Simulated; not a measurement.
# GePH3+ (doublet): one geometry, many settings

Aim: run GePH3+ (doublet) at one geometry under a spread of methods and options, and see what each costs and gives.

Computed with an electronic-structure code, Gaussian basis. Level: the settings change from run to run.

28 further runs of the same task are left out: 13 that didn't finish, 15 set aside as unsound or not needed.

## 1. What is computed

The geometry is a PBE0/def2-TZVP stationary point (not a proven minimum) of the parent state, kept for this charge and spin. No spin-orbit coupling is included. The filled d shell of Ge may be among the frozen orbitals whatever the setting's name suggests; the logs give the count.

5 atoms, charge 1, spin multiplicity 2.

Atoms are counted from 1 here; the program's logs count them from 0.

Bond lengths: Ge1–P2 2.301 Å, Ge1–H3 1.555 Å, P2–H4 1.419 Å, P2–H5 1.419 Å. Angles: P2–Ge1–H3 114.3°, Ge1–P2–H4 99.5°, Ge1–P2–H5 99.5°, H4–P2–H5 94.2°.

## 2. CASSCF(15,9)/STO-3G

in.yaml reads:

```yaml
crystal:
  periodic: [false, false, false]
  atoms:
    - {symbol: Ge, position_ang: [0.000000, 0.059201, 0.707611]}
    - {symbol: P, position_ang: [0.000000, -0.146566, -1.583698]}
    - {symbol: H, position_ang: [0.000000, -1.295377, 1.470772]}
    - {symbol: H, position_ang: [1.039454, 0.766426, -1.900032]}
    - {symbol: H, position_ang: [-1.039454, 0.766426, -1.900032]}
basis:
  gaussian: {orbitals: STO-3G}
total_charge: 1
magnetization: {spin_polarized: false, initial_magnetization: 1}
correlation: {active_space: {window: {electrons: 15, orbitals: 9}, states: [{multiplicity: 2, weights: [1, 1, 1, 1]}], root: 3}}
```

Command:

```bash
$ dft run in.yaml --threads 1 --pin off --events-out ev --progress --plain --max-ram 2393MiB
```

Log:

```text
Functional definition: HF
  name "HF"
  cite "Fock, Z. Phys. 61, 126 (1930) doi:10.1007/BF01340294"
  parent pbe
  exchange = exact_x
  correlation = 0
430 factors; integrals over basis functions are off by at most 3.5e-8 eV
mean field evaluation 1: about -65039.0020 eV, gradient 1.0e1 eV
mean field evaluation 2: about -65039.0141 eV, gradient 1.0e1 eV
mean field evaluation 4: about -65039.7848 eV, gradient 1.1e0 eV
mean field evaluation 8: about -65039.8233 eV, gradient 1.5e-3 eV
mean field evaluation 16: about -65039.6947 eV, gradient 1.3e0 eV
mean field -65039.82304851 eV, -2390.1694114573 hartree, gradient 7.3e-6 eV, S^2 0.750000; 2 other end points of the search recorded, 0 dependent functions left out
reference -65039.82304851 eV, -2390.1694114573 hartree; 25, 24 occupied and 5, 6 virtual orbitals, 430 factors
state -65039.93407360 eV, -2390.1734915540 hartree
state -65039.29934881 eV, -2390.1501658485 hartree
state -65036.52966823 eV, -2390.0483819642 hartree
state -65036.14174573 eV, -2390.0341260755 hartree
Total energy: -65036.14174573 eV, -2390.0341260755 hartree
```

It took 5.5 s on 1 thread of AMD EPYC, shared host.

From the report: 324 determinants; active occupations (of the averaged states) 2.00, 2.00, 2.00, 2.00, 1.99, 1.97, 1.48, 1.04, 0.53.

## 3. CCSD(T)/cc-pVDZ

Changes to in.yaml since step 2:

```diff
@@ -9,5 +9,7 @@
 basis:
-  gaussian: {orbitals: STO-3G}
+  gaussian: {orbitals: cc-pVDZ}
 total_charge: 1
 magnetization: {spin_polarized: false, initial_magnetization: 1}
-correlation: {active_space: {window: {electrons: 15, orbitals: 9}, states: [{multiplicity: 2, weights: [1, 1, 1, 1]}], root: 3}}
+hamiltonian: {xc: {name: B3LYP}}
+correlation: {method: ccsd_t, electrons: valence, diis_vectors: 12}
+output: {forces: true}
```

The command is unchanged.

Log (excerpt; [...] marks lines left out):

```text
Functional definition: B3LYP
  name "B3LYP"
  cite "Stephens, Devlin, Chabalowski & Frisch, J. Phys. Chem. 98, 11623 (1994) doi:10.1021/j100096a001"
  cite "Becke, Phys. Rev. A 38, 3098 (1988) doi:10.1103/PhysRevA.38.3098"
  cite "Lee, Yang & Parr, Phys. Rev. B 37, 785 (1988) doi:10.1103/PhysRevB.37.785"
  cite "Vosko, Wilk & Nusair, Can. J. Phys. 58, 1200 (1980) doi:10.1139/p80-159"
[...]
651 factors; integrals over basis functions are off by at most 1.2e-3 eV
[...]
mean field -65847.38377012 eV, -2419.8467205921 hartree, gradient 7.2e-6 eV, S^2 0.750000; 3 other end points of the search recorded, 0 dependent functions left out
14 core orbitals not correlated: weight in the atoms' cores, before any rotation towards them, 1.000 or more for the frozen orbitals, at most 0.000 for the correlated occupied ones
reference -65782.98261779 eV, -2417.4800218968 hartree; 11, 10 occupied and 35, 36 virtual orbitals, 651 factors
second order -5.83129435 eV of doubles, -0.47546185 eV of singles
cycle   1  -6.74994657 eV  change   -4.5e-1 eV  update   7.1e-2
[...]
cycle  14  -7.04742482 eV  change   -1.8e-7 eV  update   4.8e-7
perturbative correction -0.24517331 eV, -0.0090099530 hartree
[...]
Total energy: -65790.27521592 eV, -2417.7480199349 hartree
Atom 0 at     0.000000     0.059201     0.707611 Å, force    -0.000000     0.448311     0.841449 eV/Å
Atom 1 at     0.000000    -0.146566    -1.583698 Å, force     0.000000    -0.553760    -1.041122 eV/Å
Atom 2 at     0.000000    -1.295377     1.470772 Å, force     0.000000    -0.155724    -0.055052 eV/Å
Atom 3 at     1.039454     0.766426    -1.900032 Å, force     0.276556     0.130586     0.127362 eV/Å
Atom 4 at    -1.039454     0.766426    -1.900032 Å, force    -0.276556     0.130586     0.127362 eV/Å
Dipole moment:    -0.000000     0.086040    -0.055334 e Å
```

Run time: 32 s. Hardware: 1 thread of AMD EPYC, shared host; peak memory 0.26 GiB.

From the report: correlation -7.2926 eV; T1 0.020; largest double amplitude 0.06. The orbitals are Kohn-Sham ones, so correlation energy and T1 don't compare with those on Hartree-Fock orbitals.

## 4. MP2 on ROHF/6-31G*

Changes to in.yaml since step 3:

```diff
@@ -9,7 +9,7 @@
 basis:
-  gaussian: {orbitals: cc-pVDZ}
+  gaussian: {orbitals: "6-31G*"}
 total_charge: 1
 magnetization: {spin_polarized: false, initial_magnetization: 1}
-hamiltonian: {xc: {name: B3LYP}}
-correlation: {method: ccsd_t, electrons: valence, diis_vectors: 12}
+correlation: {method: mp2, electrons: outside_noble_gas}
+accuracy: high
 output: {forces: true}
```

Same command.

Log (excerpt; [...] marks lines left out):

```text
Functional definition: HF
  name "HF"
  cite "Fock, Z. Phys. 61, 126 (1930) doi:10.1007/BF01340294"
  parent pbe
[...]
1124 factors; integrals over basis functions are off by at most 4.8e-9 eV
[...]
mean field -65775.99085218 eV, -2417.2230792496 hartree, gradient 1.7e-8 eV, S^2 0.750000; 2 other end points of the search recorded, 0 dependent functions left out
[...]
19 core orbitals not correlated: weight in the atoms' cores, before any rotation towards them, 1.000 or more for the frozen orbitals, at most 0.000 for the correlated occupied ones
reference -65775.99085218 eV, -2417.2230792496 hartree; 6, 5 occupied and 35, 36 virtual orbitals, 1124 factors
second order -4.18320044 eV of doubles, -0.06993744 eV of singles
[...]
Total energy: -65780.24399006 eV, -2417.3793791839 hartree
Atom 0 at     0.000000     0.059201     0.707611 Å, force     0.000000     0.507842     0.515137 eV/Å
Atom 1 at     0.000000    -0.146566    -1.583698 Å, force     0.000000     0.003765    -0.878537 eV/Å
Atom 2 at     0.000000    -1.295377     1.470772 Å, force    -0.000000    -0.253635    -0.015874 eV/Å
Atom 3 at     1.039454     0.766426    -1.900032 Å, force     0.065725    -0.128986     0.189637 eV/Å
Atom 4 at    -1.039454     0.766426    -1.900032 Å, force    -0.065725    -0.128986     0.189637 eV/Å
Dipole moment:     0.000000     0.073893    -0.035808 e Å
```

Wall time 10 s (1 thread of AMD EPYC, shared host).

## 5. MP2 on UHF/cc-pVDZ

Changes to in.yaml since step 4:

```diff
@@ -9,5 +9,5 @@
 basis:
-  gaussian: {orbitals: "6-31G*"}
+  gaussian: {orbitals: cc-pVDZ}
 total_charge: 1
-magnetization: {spin_polarized: false, initial_magnetization: 1}
+magnetization: {spin_polarized: true, initial_magnetization: 1}
 correlation: {method: mp2, electrons: outside_noble_gas}
```

Launched as before.

Log (excerpt; [...] marks lines left out):

```text
Functional definition: HF
  name "HF"
  cite "Fock, Z. Phys. 61, 126 (1930) doi:10.1007/BF01340294"
  parent pbe
[...]
1295 factors; integrals over basis functions are off by at most 4.5e-9 eV
[...]
mean field -65783.76106066 eV, -2417.5086291443 hartree, gradient 3.6e-8 eV, S^2 0.800765; 4 other end points of the search recorded, 0 dependent functions left out
19 core orbitals not correlated: weight in the atoms' cores, before any rotation towards them, 1.000 or more for the frozen orbitals, at most 0.000 for the correlated occupied ones
reference -65783.76106066 eV, -2417.5086291443 hartree; 6, 5 occupied and 35, 36 virtual orbitals, 1295 factors
second order -4.78429903 eV of doubles, -0.00000000 eV of singles
[...]
Total energy: -65788.54535968 eV, -2417.6844488907 hartree
Atom 0 at     0.000000     0.059201     0.707611 Å, force    -0.000000     0.312700     0.577804 eV/Å
Atom 1 at     0.000000    -0.146566    -1.583698 Å, force     0.000000    -0.394844    -0.899475 eV/Å
Atom 2 at     0.000000    -1.295377     1.470772 Å, force     0.000000    -0.046324    -0.059067 eV/Å
Atom 3 at     1.039454     0.766426    -1.900032 Å, force     0.188711     0.064233     0.190369 eV/Å
Atom 4 at    -1.039454     0.766426    -1.900032 Å, force    -0.188711     0.064233     0.190369 eV/Å
Dipole moment:    -0.000000     0.110096     0.012169 e Å
```

Wall time 14 s (1 thread of AMD EPYC, shared host).

From the report: ⟨S²⟩ of the determinant 0.801 (pure doublet: 0.75).

## 6. The runs in one table

Where basis and cores are those of an earlier UCCSDT(Q)/cc-pVDZ run (-65789.8905 eV), and the state is the same kind, the miss against it is given.

```tsv
level	correlated	functions	energy (eV)	from UCCSDT(Q) (meV)	time
CASSCF(15,9)/STO-3G (excited root 3 of an average)		30	-65036.1417		5.5 s
CCSD(T)/cc-pVDZ (on B3LYP orbitals)	valence	60	-65790.2752		32 s
MP2 on ROHF/6-31G*	outside noble gas	60	-65780.2440		10 s
MP2 on UHF/cc-pVDZ	outside noble gas	60	-65788.5454	1345.1	14 s
```

## 7. Outcome

| quantity | value |
| --- | --- |
| runs | 4 |
| quickest | CASSCF(15,9)/STO-3G (excited root 3 of an average), 5.5 s |
| slowest | CCSD(T)/cc-pVDZ (on B3LYP orbitals), 32 s |

**Reading.** Total energies in different bases, with other cores or another treatment of relativity can't be set against each other. CCSD(T)/cc-pVDZ (on B3LYP orbitals) took 6 times as long as CASSCF(15,9)/STO-3G (excited root 3 of an average); the jobs differ in more than the method.
